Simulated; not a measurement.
**Te4Pt3 (001): surface energy and levels**

The task, for Te4Pt3: cut the (001) surface, relax it and get its surface energy and levels.

Method: DFT PBE+D3(BJ), scalar-relativistic, plane waves, PAW.

1 further run of the same task is left out (set aside as unsound or not needed).

## Step 1: The structure to begin with

It takes space group R-3m (No. 166, trigonal). The conventional cell has a = 4.005 Å, b = 4.005 Å, c = 34.864 Å, α = 90.00°, β = 90.00°, γ = 120.00°. Te (site symmetry 3m) is surrounded by 3 Pt at 2.62 Å. Around Te (site symmetry 3m) lie 3 Pt at 2.69 Å. Around Pt (site symmetry -3m) lie 6 Te at 2.69 Å. Pt (site symmetry 3m) has 3 Te at 2.62 Å and 3 Pt at 2.73 Å as nearest neighbours.

As a file:

```cif
data_structure
_symmetry_space_group_name_H-M 'R-3m:H'
_symmetry_Int_Tables_number 166
_cell_length_a 4.0051
_cell_length_b 4.0051
_cell_length_c 34.8636
_cell_angle_alpha 90.000
_cell_angle_beta 90.000
_cell_angle_gamma 120.000
_cell_volume 484.32
loop_
_atom_site_label
_atom_site_type_symbol
_atom_site_symmetry_multiplicity
_atom_site_Wyckoff_symbol
_atom_site_fract_x
_atom_site_fract_y
_atom_site_fract_z
_atom_site_occupancy
Te1 Te 6 c 0.66667 0.33333 0.77749 1
Te2 Te 6 c 0.33333 0.66667 0.96041 1
Pt1 Pt 3 a 0.00000 0.00000 0.00000 1
Pt2 Pt 6 c 0.33333 0.66667 0.81255 1
```

This cell was relaxed beforehand with the same method: volume 23.06 Å³/atom, gap on the mesh none (metal).

## Step 2: Bulk reference on the slab's mesh

Contents of input.yaml:

```yaml
crystal:
  lattice:
    - [4.0051158821, 0.0, 0.0]
    - [-2.0025579411, 3.468532099, 0.0]
    - [2.0025579411, 1.1561773663, 11.621216027]
  atoms:
    - { symbol: Te, position: [0.1116914626, 0.5558457313, 0.3324628061] }
    - { symbol: Te, position: [0.8883085374, 0.4441542687, 0.6675371939] }
    - { symbol: Te, position: [0.4125112255, 0.7062556127, 0.8812331618] }
    - { symbol: Te, position: [0.5874887745, 0.2937443873, 0.1187668382] }
    - { symbol: Pt, position: [0.0, 0.0, 0.0] }
    - { symbol: Pt, position: [0.7082318113, 0.8541159057, 0.437652283] }
    - { symbol: Pt, position: [0.2917681887, 0.1458840943, 0.562347717] }
basis:
  ecutwfc: 420
kpoints:
  mp_grid: { grid: [9, 9, 3] }
hamiltonian:
  xc: pbe
  dispersion: d3bj
scf:
  occupations: { method: gaussian, width: 0.1 }
output:
  forces: true
  stress: true
  eigenvalues: true
```

On the command line:

```console
> dft run input.yaml --threads 2 --pin off --max-ram 5120MiB --backend cpu --events-out ev --progress --plain --runs-dir out
```

What it wrote (excerpt; [...] marks lines left out):

```text
Warning: crystal.symmetry: narrowed to the stabiliser of the k-point mesh — unitary ops 12 → 4; excluded 8 operations that carry a point of the 9×9×3 mesh (shift [0, 0, 0]) off the mesh (the run samples exactly the mesh kpoints.mp_grid names, as under crystal.symmetry.detect: false, and [...]
Warning: RAYON_NUM_THREADS=2 ignored (pool sized by the plan → 2); use --threads N
[...]
Pseudopotentials: kind: paw
Pseudopotential: Te, paw, valence charge 16, recommended cutoff 420 eV (normal), Te.paw
Pseudopotential: Pt, paw, valence charge 18, recommended cutoff 420 eV (normal), Pt.paw
Functional definition: PBE
[...]
Crystal: 7 atoms, lattice volume = 161.440 Å³
Basis set: ecut = 420 eV, 3159 PW (Γ), exchange–correlation on 54×54×160 points (8 copies of the dense FFT grid, shifted against one another)
[...]
SCF converged after 7 iterations
Free energy (F): -65495.422118 eV
[...]
E sigma→0 (E₀):  -65495.415307 eV
Entropy (-TS):   -0.013621 eV (-1.946 meV/atom)
Fermi energy:    14.425224 eV
[...]
--- Forces (eV/Å), atoms counted from 1 ---
  atom   1  Te    -0.00859134    -0.00496021     0.00220627
  atom   2  Te     0.00859134     0.00496021    -0.00220627
  atom   3  Te    -0.00523152    -0.00302042    -0.00892932
  atom   4  Te     0.00523152     0.00302042     0.00892932
  atom   5  Pt     0.00000000     0.00000000    -0.00000000
  atom   6  Pt    -0.00039150    -0.00022603     0.00185418
  atom   7  Pt     0.00039150     0.00022603    -0.00185418
[...]
--- Stress (GPa, compression-positive) ---
        0.018207       0.017714       0.013808
        0.017714      -0.002247       0.007972
        0.013808       0.007972       0.026610
  P = ⅓ Tr σ = 0.0142 GPa (0.142 kbar)
--- Band table (eV; the first three rows and the last of 70) ---
[...]
```

It took 22 s on 2 threads of Intel Xeon at 2.70GHz, shared host; peak memory 0.84 GiB.

The bulk reference has the slab's in-plane cell, mesh and smearing. Its energy with the smearing taken to zero: -9356.4879 eV/atom.

## Step 3: Cutting the (001) slab

Planes are indexed in the bulk's conventional cell (R-3m (No. 166)), a = 4.005 Å, b = 4.005 Å, c = 34.864 Å, α = 90.00°, β = 90.00°, γ = 120.00°.

The slab is a (001) slab, 20.8 Å thick as cut, with 15 Å of vacuum; its outer planes are Te (top) and Te (bottom).

The slab as cut. Its planes from the bottom up:

| plane | atoms per cell | height over the lowest (Å) |
| --- | --- | --- |
| 1 | Te | 0.00 |
| 2 | Pt | 1.22 |
| 3 | Pt | 2.67 |
| 4 | Te | 3.89 |
| 5 | Te | 6.38 |
| 6 | Pt | 7.76 |
| 7 | Te | 9.14 |
| 8 | Te | 11.62 |
| 9 | Pt | 12.84 |
| 10 | Pt | 14.29 |
| 11 | Te | 15.52 |
| 12 | Te | 18.00 |
| 13 | Pt | 19.38 |
| 14 | Te | 20.76 |

[end of part 1 of 3]
